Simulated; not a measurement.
# ZrV3Se: what a guessed cell relaxes into, part 2 of 2

The task: take a trial cell of ZrV3Se to zero force and stress.

DFT PBE, scalar-relativistic, plane waves, PAW. Earlier steps stand in the parts before.

## 4. Final relaxation

The end of the coarse run is made exact in the group found at a tolerance of 0.06 Å and reduced to its primitive cell. The moments had died out, so spin is switched off.

The input, input.yaml:

```yaml
crystal:
  lattice:
    - [4.4940995724, 0.0, 0.0]
    - [0.0, 4.4940995724, 0.0]
    - [0.0, 0.0, 4.4940995724]
  atoms:
    - { symbol: Zr, position: [0.5, 0.5, 0.5] }
    - { symbol: V, position: [0.5, 0.0, 0.0] }
    - { symbol: V, position: [0.0, 0.5, 0.0] }
    - { symbol: V, position: [0.0, 0.0, 0.5] }
    - { symbol: Se, position: [0.0, 0.0, 0.0] }
basis:
  ecutwfc: 420
kpoints:
  mp_grid: { grid: [8, 8, 8] }
hamiltonian:
  xc: pbe
scf:
  occupations: { method: gaussian, width: 0.1 }
output:
  forces: true
  stress: true
  eigenvalues: true
relax:
  adjacent_minimum: "off"
  f_tol: 0.01
  max_steps: 80
  cell: { stress_tol: 0.05 }
```

Command:

```
dft run input.yaml --threads 1 --pin off --max-ram 2560MiB --backend cpu --events-out ev --progress --plain --runs-dir out
```

Standard output:

```text
Warning: RAYON_NUM_THREADS=1 ignored (pool sized by the plan → 1); use --threads N
Engine: dft, aarch64-unknown-linux-gnu
Pseudopotentials: kind: paw
Pseudopotential: Zr, paw, valence charge 12, recommended cutoff 420 eV (normal), Zr.paw
Pseudopotential: V, paw, valence charge 13, recommended cutoff 420 eV (normal), V.paw
Pseudopotential: Se, paw, valence charge 16, recommended cutoff 420 eV (normal), Se.paw
Functional definition: PBE
  parameter kappa = 0.804
  parameter beta = 0.06672455060314922
  exchange = pbe_x(kappa = kappa, mu = beta*pi^2/3)
  correlation = pbe_c(beta = beta)
Crystal: 5 atoms, lattice volume = 90.767 Å³
Basis set: ecut = 420 eV, 1791 PW (Γ), exchange–correlation on 64×64×64 points (8 copies of the dense FFT grid, shifted against one another)
Bands: 41, of which v1, the nominal top of the filled ones, is band 34 counted from 1 (33 counted from 0)
Symmetry: 48 space group operations
Space group: Pm-3m (ITA 221), of the structure as read, at distance tolerance 4.5e-5 Å
k-points: 35 of 512
Non-local potential: Zr, projectors of the file, l = 0: 3, l = 1: 2, l = 2: 2, l = 3: 2
Non-local potential: V, projectors of the file, l = 0: 3, l = 1: 2, l = 2: 3, l = 3: 1
Non-local potential: Se, projectors of the file, l = 0: 2, l = 1: 2, l = 2: 3, l = 3: 1
PAW form: soft (Blöchl's): semilocal exchange-correlation on the pseudo side does not see the compensation charge
PAW one-centre angular grid: Zr, 590 points (default); XC on 64 Gauss nodes
PAW one-centre angular grid: V, 590 points (default); XC on 64 Gauss nodes
PAW one-centre angular grid: Se, 590 points (default); XC on 64 Gauss nodes
Initial density: superposition of atomic densities (neutral atoms: chi_scale 0, normalization atom), corrected by the library's trained network
Initial wavefunctions: pseudopotential atomic-orbital guess
Functional: x = pbe(κ = 0.804, μ = 0.2195149727645171), c = pbe(β = 0.06672455060314922)
SCF iter   1: F=—  HF=-18388.273754 eV  |F-HF|=—  |Δ(HF+E_count)|=         —  Δρ=1.30e-2  dr2=9.22e-2  ethr=1.77e-3  ⟨swp⟩=4.7  Hψ=4601  notcnv=0
preconditioner: auto → Kerker (q_TF=auto, 2.594 Å⁻¹)  [metal: Δε(μ)=0.002 eV  Ē_g=4.624 eV  σ=0.100 eV  W_gap=0.01  n_scr=26 (ndim 8)  ℏωp=19.5 eV  f_vac=0.000  D(μ)=7.36/eV (n_scr^D=80)]
SCF iter   2: F=—  HF=-18388.256958 eV  |F-HF|=—  |Δ(HF+E_count)|=   1.68e-2  Δρ=5.50e-3  dr2=1.22e-2  ethr=1.38e-4  ⟨swp⟩=1.0  Hψ=1715  notcnv=0  defer=1
SCF iter   3: F=—  HF=-18388.255824 eV  |F-HF|=—  |Δ(HF+E_count)|=   1.13e-3  Δρ=1.56e-3  dr2=1.09e-3  ethr=1.82e-5  ⟨swp⟩=2.0  Hψ=1631  notcnv=0  defer=1
SCF iter   4: F=—  HF=-18388.255873 eV  |F-HF|=—  |Δ(HF+E_count)|=   4.83e-5  Δρ=3.68e-4  dr2=1.26e-4  ethr=1.63e-6  ⟨swp⟩=2.0  Hψ=1595  notcnv=0  defer=1
SCF iter   5: F=—  HF=-18388.255866 eV  |F-HF|=—  |Δ(HF+E_count)|=   6.67e-6  Δρ=1.31e-4  dr2=1.86e-5  ethr=1.88e-7  ⟨swp⟩=2.0  Hψ=1741  notcnv=0  defer=1
SCF iter   6: F=—  HF=-18388.255802 eV  |F-HF|=—  |Δ(HF+E_count)|=   6.34e-5  Δρ=3.56e-5  dr2=8.51e-7  ethr=2.78e-8  ⟨swp⟩=2.0  Hψ=2103  notcnv=0  defer=2
SCF iter   7: F=—  HF=-18388.255802 eV  |F-HF|=—  |Δ(HF+E_count)|=   2.22e-7  Δρ=1.22e-5  dr2=1.29e-7  ethr=1.49e-10  ⟨swp⟩=7.8  Hψ=5797  notcnv=0
SCF iter   8: F=-18388.255802 eV  HF=-18388.255802 eV  |F-HF|=3.70e-8  |Δ(HF+E_count)|=   5.49e-8  Δρ=6.84e-6  dr2=5.84e-8  ethr=1.49e-10  ⟨swp⟩=4.1  Hψ=4785  notcnv=0
SCF 1 converged in 8 iterations: F = -18388.255802 eV  dr2 = 5.84e-8
relax step   1: F+E_penalty+E_count = -18388.25580215 eV  Δ(F+E_penalty+E_count) = +0.000e0 eV  max|allowed force component| = 6.127e-29 eV/Å  Δτ_max = 0.0000 Å  P = +0.220 GPa  Ω = 90.767 Å³  (8 SCF iters, dr2 threshold 1.00e-7 eV, accepted)
Crystal: 5 atoms, lattice volume = 90.930 Å³
Initial density: handed on by an earlier stage of this run
Initial wavefunctions: those handed on with the density
iter 1 solved again at ethr=1.32e-8 eV; its pass at ethr=3.10e-3 eV (dr2=8.83e-6 eV) is discarded
SCF iter   1: F=—  HF=-18388.255937 eV  |F-HF|=—  |Δ(HF+E_count)|=         —  Δρ=1.12e-4  dr2=1.35e-5  ethr=1.32e-8  ⟨swp⟩=2.0  Hψ=6337  notcnv=0
preconditioner: auto → Kerker (q_TF=auto, 2.593 Å⁻¹)  [metal: Δε(μ)=0.020 eV  Ē_g=4.596 eV  σ=0.100 eV  W_gap=0.11  n_scr=26 (ndim 8)  ℏωp=19.5 eV  f_vac=0.000  D(μ)=7.21/eV (n_scr^D=80)]
SCF iter   2: F=—  HF=-18388.255865 eV  |F-HF|=—  |Δ(HF+E_count)|=   7.20e-5  Δρ=4.64e-5  dr2=1.97e-6  ethr=1.32e-8  ⟨swp⟩=2.0  Hψ=1710  notcnv=0
SCF iter   3: F=—  HF=-18388.255864 eV  |F-HF|=—  |Δ(HF+E_count)|=   4.62e-7  Δρ=1.46e-5  dr2=2.06e-7  ethr=2.94e-9  ⟨swp⟩=2.0  Hψ=1877  notcnv=0
iter 4 did not close the SCF: its close was put off for the readings that it lacked (scf_convergence_deferred on its scf_iter line)
SCF iter   4: F=-18388.255864 eV  HF=-18388.255864 eV  |F-HF|=1.56e-8  |Δ(HF+E_count)|=   7.19e-8  Δρ=3.99e-6  dr2=1.85e-8  ethr=3.08e-10  ⟨swp⟩=2.0  Hψ=2511  notcnv=0
iter 5 did not close the SCF: its close was put off for the readings that it lacked (scf_convergence_deferred on its scf_iter line)
SCF iter   5: F=-18388.255864 eV  HF=-18388.255864 eV  |F-HF|=5.28e-10  |Δ(HF+E_count)|=   1.67e-9  Δρ=1.16e-6  dr2=1.02e-9  ethr=2.76e-11  ⟨swp⟩=2.0  Hψ=2366  notcnv=0
SCF iter   6: F=-18388.255864 eV  HF=-18388.255864 eV  |F-HF|=1.24e-10  |Δ(HF+E_count)|=  1.09e-11  Δρ=4.44e-7  dr2=1.80e-10  ethr=1.52e-12  ⟨swp⟩=1.0  Hψ=3934  notcnv=0
SCF 2 converged in 6 iterations: F = -18388.255864 eV  dr2 = 1.80e-10
relax step   2: F+E_penalty+E_count = -18388.25586408 eV  Δ(F+E_penalty+E_count) = -6.193e-5 eV  max|allowed force component| = 4.449e-29 eV/Å  Δτ_max = 0.0000 Å  P = -0.014 GPa  Ω = 90.930 Å³  energy of the carried Pulay correction = -4.292e-5 eV  (6 SCF iters, dr2 threshold 1.22e-7 eV, accepted)
Initial wavefunctions: pseudopotential atomic-orbital guess (no wavefunctions were taken with the density)
iter 1 solved again at ethr=7.18e-8 eV; its pass at ethr=3.10e-3 eV (dr2=4.81e-5 eV) is discarded
SCF iter   1: F=—  HF=-18388.255977 eV  |F-HF|=—  |Δ(HF+E_count)|=         —  Δρ=3.85e-6  dr2=4.06e-9  ethr=7.18e-8  ⟨swp⟩=3.1  Hψ=8428  notcnv=0
eigensolver tolerance schedule: the retry pair's looser diagonalisation over-reported the residual by 11857.21 of it (diagonalisation noise at 0.38 of the residual, at the tolerance the schedule requests for it); recorded, not acted on — ethr = c·dr2/N_el stays at c = 1.0e-1
preconditioner: auto → Kerker (q_TF=auto, 2.593 Å⁻¹)  [metal: Δε(μ)=0.020 eV  Ē_g=4.596 eV  σ=0.100 eV  W_gap=0.11  n_scr=26 (ndim 8)  ℏωp=19.5 eV  f_vac=0.000  D(μ)=7.20/eV (n_scr^D=80)]
SCF iter   2: F=—  HF=-18388.255901 eV  |F-HF|=—  |Δ(HF+E_count)|=   7.58e-5  Δρ=2.16e-6  dr2=2.83e-9  ethr=6.06e-12  ⟨swp⟩=3.0  Hψ=3624  notcnv=0
SCF iter   3: F=—  HF=-18388.255901 eV  |F-HF|=—  |Δ(HF+E_count)|=  2.18e-11  Δρ=1.30e-6  dr2=8.01e-10  ethr=4.22e-12  ⟨swp⟩=1.1  Hψ=1442  notcnv=0
iter 4 did not close the SCF: its close was put off for the readings that it lacked (scf_convergence_deferred on its scf_iter line)
SCF iter   4: F=-18388.255901 eV  HF=-18388.255901 eV  |F-HF|=7.28e-12  |Δ(HF+E_count)|=  1.64e-10  Δρ=1.49e-7  dr2=1.38e-11  ethr=1.20e-12  ⟨swp⟩=2.0  Hψ=1693  notcnv=0
iter 5 did not close the SCF: its close was put off for the readings that it lacked (scf_convergence_deferred on its scf_iter line)
SCF iter   5: F=-18388.255901 eV  HF=-18388.255901 eV  |F-HF|=7.28e-12  |Δ(HF+E_count)|=    0.00e0  Δρ=7.83e-8  dr2=6.76e-12  ethr=1.00e-12  ⟨swp⟩=1.0  Hψ=1435  notcnv=0
iter 6 did not close the SCF: its close was put off for the readings that it lacked (scf_convergence_deferred on its scf_iter line)
SCF iter   6: F=-18388.255901 eV  HF=-18388.255901 eV  |F-HF|=0.00e0  |Δ(HF+E_count)|=    0.00e0  Δρ=1.81e-8  dr2=2.71e-13  ethr=1.00e-12  ⟨swp⟩=1.0  Hψ=1435  notcnv=0
iter 7 did not close the SCF: its close was put off for the readings that it lacked (scf_convergence_deferred on its scf_iter line)
SCF iter   7: F=-18388.255901 eV  HF=-18388.255901 eV  |F-HF|=0.00e0  |Δ(HF+E_count)|=    0.00e0  Δρ=6.90e-9  dr2=2.82e-14  ethr=1.00e-12  ⟨swp⟩=1.0  Hψ=1435  notcnv=0
SCF iter   8: F=-18388.255901 eV  HF=-18388.255901 eV  |F-HF|=3.64e-12  |Δ(HF+E_count)|=  3.64e-12  Δρ=3.13e-9  dr2=7.93e-15  ethr=1.00e-12  ⟨swp⟩=2.0  Hψ=3583  notcnv=0
SCF 3 converged in 8 iterations: F = -18388.255901 eV  dr2 = 7.93e-15
relax step   3: F+E_penalty+E_count = -18388.25590111 eV  Δ(F+E_penalty+E_count) = -3.704e-5 eV  max|allowed force component| = 6.258e-29 eV/Å  Δτ_max = 0.0000 Å  P = -0.014 GPa  Ω = 90.930 Å³  stress off target by 1.42e-2 GPa  SCF on the basis re-selected at this cell (its energy is not comparable with the rows above)  (8 SCF iters)
basis re-selected at this cell: Δ(F+E_penalty+E_count) = -3.704e-5 eV, ΔP = +0.000 GPa vs the last step (what re-selecting the basis moved, of the pressure what is left beyond the Pulay correction that the steps carried, after the strain that the cell walked since its last selection, with what the two solves' SCF thresholds leave and, on support functions, any second-order correction that the steps lacked; it is no measure of the basis error at this ecutwfc). This SCF's stress stands 1.42e-2 GPa from its target on what of the cell is left free (relax.cell.stress_tol is 5.00e-2 GPa) and its largest allowed force component is 6.26e-29 eV/Å (relax.f_tol is 1.00e-2 eV/Å): within both
SCF converged after 8 iterations
Free energy (F): -18388.255901 eV
Harris-Foulkes:  -18388.255901 eV  (|F-HF|=3.64e-12)
Internal energy: -18388.219876 eV  (E = F + TS)
E sigma→0 (E₀):  -18388.237889 eV
Entropy (-TS):   -0.036025 eV (-7.205 meV/atom)
Fermi energy:    13.512610 eV
--- Per-component energies (eV) ---
  E_band       = -1004.622908
  E_kinetic    = 1458.406259
  E_local      = -6852.651460  (includes V_loc(G=0)·N_el)
  E_nonlocal   = -648.280748
  E_hartree    = 3139.689622
  E_xc         = -655.356546
  E_vxc        = -782.798654  (∫ρ·V_xc dr)
  E_paw        = -8206.244959  (= ΣΔE_a)
  E_vpaw       = -458.677664  (= ΣTr[D̂ρ^β])
  E_aug_tail   = 0.000120  (compensation charges beyond the density's cutoff)
  E_ewald      = -6623.782163
  E_smearing   = -0.036025  (= −TS)
  E_closure    = -0.000000  (closes the sum)
  Σ components = -18388.255901   (vs F -18388.255901, Δ=0.00e0)
--- Forces (eV/Å), atoms counted from 1 ---
  atom   1  Zr     0.00000000     0.00000000    -0.00000000
  atom   2  V     -0.00000000     0.00000000    -0.00000000
  atom   3  V     -0.00000000    -0.00000000     0.00000000
  atom   4  V     -0.00000000     0.00000000     0.00000000
  atom   5  Se    -0.00000000    -0.00000000     0.00000000
  max |Σ_I F_I| component: 1.03e-28 eV/Å
--- Stress (GPa, compression-positive) ---
       -0.014194       0.000000      -0.000000
        0.000000      -0.014194      -0.000000
       -0.000000      -0.000000      -0.014194
  P = ⅓ Tr σ = -0.0142 GPa (-0.142 kbar)
--- Band table (eV; the first three rows and the last of 35) ---
  k-point 0: bands = ["-50.6855", "-50.6615", "-50.6615", "-35.6208", "-35.6208", "-35.5914", "-35.5791", "-35.5791", "-35.5791", "-24.6796", "-24.6796", "-24.6796", "-24.4945", "-24.4945", "-24.4945", "-24.4880", "-24.4880", "-24.4880", "-13.5526", "-13.5526", "-13.5526", "-2.4276", "9.0760", "9.0760", "9.0760", "9.0812", "11.1902", "11.1902", "11.2881", "11.2881", "11.2881", "13.4918", "13.4918", "13.4918", "13.5593", "13.5593", "15.1921", "15.1921", "15.1921", "15.2183", "16.0165"]
  k-point 1: bands = ["-50.6846", "-50.6622", "-50.6615", "-35.6220", "-35.6208", "-35.5914", "-35.5791", "-35.5791", "-35.5791", "-24.6778", "-24.6778", "-24.6754", "-24.4952", "-24.4952", "-24.4947", "-24.4912", "-24.4888", "-24.4888", "-13.5553", "-13.5528", "-13.5528", "-2.3666", "8.4552", "8.9802", "8.9802", "9.4120", "11.2816", "11.3062", "11.3439", "11.4455", "11.4455", "13.4069", "13.5520", "13.5520", "13.5684", "13.7233", "15.1429", "15.1715", "15.1715", "15.1923", "15.9863"]
  k-point 2: bands = ["-50.6823", "-50.6643", "-50.6615", "-35.6250", "-35.6208", "-35.5914", "-35.5792", "-35.5792", "-35.5791", "-24.6734", "-24.6734", "-24.6646", "-24.4997", "-24.4979", "-24.4979", "-24.4951", "-24.4901", "-24.4901", "-13.5618", "-13.5533", "-13.5533", "-2.2124", "7.5895", "8.7848", "8.7848", "9.8275", "11.4829", "11.5000", "11.5305", "11.8036", "11.8036", "13.1808", "13.5903", "13.7225", "13.7225", "13.8434", "14.9145", "15.1198", "15.1198", "15.1928", "15.7624"]
  k-point 34: bands = ["-50.6687", "-50.6687", "-50.6687", "-35.6334", "-35.6334", "-35.5904", "-35.5794", "-35.5794", "-35.5794", "-24.8236", "-24.5565", "-24.5565", "-24.5524", "-24.5524", "-24.5524", "-24.4563", "-24.4563", "-24.4563", "-13.5629", "-13.5629", "-13.5629", "-1.0097", "6.3816", "6.3816", "6.3816", "11.4342", "12.1177", "12.1177", "12.1177", "13.3727", "13.3727", "13.3727", "13.3910", "13.3910", "13.3910", "13.8571", "13.8571", "15.0914", "15.0914", "15.0914", "15.4758"]
--- Relaxed structure (2 steps of the walk, 2 accepted, 1 SCFs on fresh bases) ---
  F+E_penalty+E_count = -18388.25590111 eV   max|allowed force component| = 6.258e-29 eV/Å   (the final SCF, on the basis selected at the relaxed cell)
  cell:  # Å, volume = 90.9301 Å³
    - [4.4967901405583035, 0.0, 1.6049416203226965e-35]
    - [-1.6049416203226965e-35, 4.4967901405583035, 0.0]
    - [0.0, 0.0, 4.4967901405583035]
  atoms:
    - { symbol: Zr, position: [0.5000000000000001, 0.5000000000000001, 0.5000000000000001] }
    - { symbol: V, position: [0.5000000000000001, -3.627019844310557e-38, 1.116006105941699e-38] }
    - { symbol: V, position: [-6.138033582679411e-38, 0.5000000000000001, 4.185022897281412e-39] }
    - { symbol: V, position: [5.022027476737694e-38, 8.928048847533679e-38, 0.5000000000000001] }
    - { symbol: Se, position: [2.23201221188342e-38, -2.2320122118834198e-38, -9.76505342698996e-39] }
```

Run time: 21 s. Hardware: 1 thread of Arm Neoverse V2, shared host; peak memory 0.44 GiB.

Relaxation path:

```csv
step,E - E(step 1) (eV/cell),largest force component (eV/Å),pressure (GPa),volume (Å³)
1,0.0000,0.0000,0.22,90.77
2,-0.0001,0.0000,-0.01,90.93
3,-0.0001,0.0000,-0.01,90.93
```

Step 1 is the start. Step 3 repeats the geometry before it on a plane-wave basis chosen anew for that cell, so its energy need not be comparable with the rows above.

|  | before | after | change |
| --- | --- | --- | --- |
| a (Å) | 4.494 | 4.497 | +0.1 % |
| b (Å) | 4.494 | 4.497 | +0.1 % |
| c (Å) | 4.494 | 4.497 | +0.1 % |
| volume (Å³/atom) | 18.15 | 18.19 | +0.2 % |
| shortest distance (Å) | 2.247 | 2.248 | +0.1 % |
| space group (0.01 Å) | Pm-3m | Pm-3m | same |

The run keeps the 48 symmetry operations of the start, so it could not have lowered the symmetry.

## 5. Variant: accuracy low, ecutwfc left out

The input, input.yaml:

```yaml
crystal:
  lattice:
    - [4.4967901406, 0.0, 0.0]
    - [0.0, 4.4967901406, 0.0]
    - [0.0, 0.0, 4.4967901406]
  atoms:
    - { symbol: Zr, position: [0.5, 0.5, 0.5] }
    - { symbol: V, position: [0.5, 0.0, 0.0] }
    - { symbol: V, position: [0.0, 0.5, 0.0] }
    - { symbol: V, position: [0.0, 0.0, 0.5] }
    - { symbol: Se, position: [0.0, 0.0, 0.0] }
kpoints:
  mp_grid: { grid: [8, 8, 8] }
hamiltonian:
  xc: pbe
scf:
  occupations: { method: gaussian, width: 0.1 }
output:
  forces: true
  eigenvalues: true
  stress: true
accuracy: low
```

Command:

```
dft run input.yaml --threads 1 --pin off --max-ram 2560MiB --backend cpu --events-out ev --progress --plain --runs-dir out
```

Standard output (excerpt; [...] marks lines left out):

```text
Warning: RAYON_NUM_THREADS=1 ignored (pool sized by the plan → 1); use --threads N
[...]
[... 5 set-up lines as earlier in the session ...]
[...]
Crystal: 5 atoms, lattice volume = 90.930 Å³
[...]
  atom   2  V     -0.00000000    -0.00000000    -0.00000000
  atom   3  V      0.00000000     0.00000000     0.00000000
  atom   4  V      0.00000000     0.00000000     0.00000000
  atom   5  Se     0.00000000     0.00000000     0.00000000
[...]
--- Stress (GPa, compression-positive) ---
       -0.014249      -0.000000       0.000000
       -0.000000      -0.014249       0.000000
        0.000000       0.000000      -0.014249
  P = ⅓ Tr σ = -0.0142 GPa (-0.142 kbar)
--- Band table (eV; the first three rows and the last of 35) ---
[...]
```

Run time: 7.5 s. Hardware: 1 thread of Arm Neoverse V2, shared host; peak memory 0.41 GiB.

| run | ending | energy change | pressure (GPa) | gap (eV) | force (eV/Å) | cycles | time |
| --- | --- | --- | --- | --- | --- | --- | --- |
| step 4 | converged | 0 | 0.0 | 0.00 | 0.00 | - | 21 s |
| variant | converged | 0.0 meV/atom | 0.0 | 0.00 | 0.00 | 8 | 7.5 s |

The changed keys (accuracy and ecutwfc) make no visible difference here (energy 0.0 meV/atom).

## 6. Results

What follows sums up all 2 parts. Changes of volume or cell count from the first structure of part 1.

| quantity | value |
| --- | --- |
| symmetry at the end (tolerance 0.05 Å) | space group Pm-3m (No. 221) |
| conventional cell | a = 4.497 Å, b = 4.497 Å, c = 4.497 Å, α = 90.00°, β = 90.00°, γ = 90.00° |
| volume | 18.19 Å³/atom |
| energy over the elements | +0.38 eV/atom |
| gap on the mesh | none (metal) |

What this shows: The space group Pm-3m (No. 221) is kept, and the volume per atom grows by 22.0 % from the first guess. With a positive formation energy it can't be a ground state. No finished test with a distortion of lower symmetry is shown, so the end may be a saddle point. A spin-polarised run here lost its starting moments, which speaks against magnetism, though one start doesn't rule it out. Other magnetic orders were not searched.
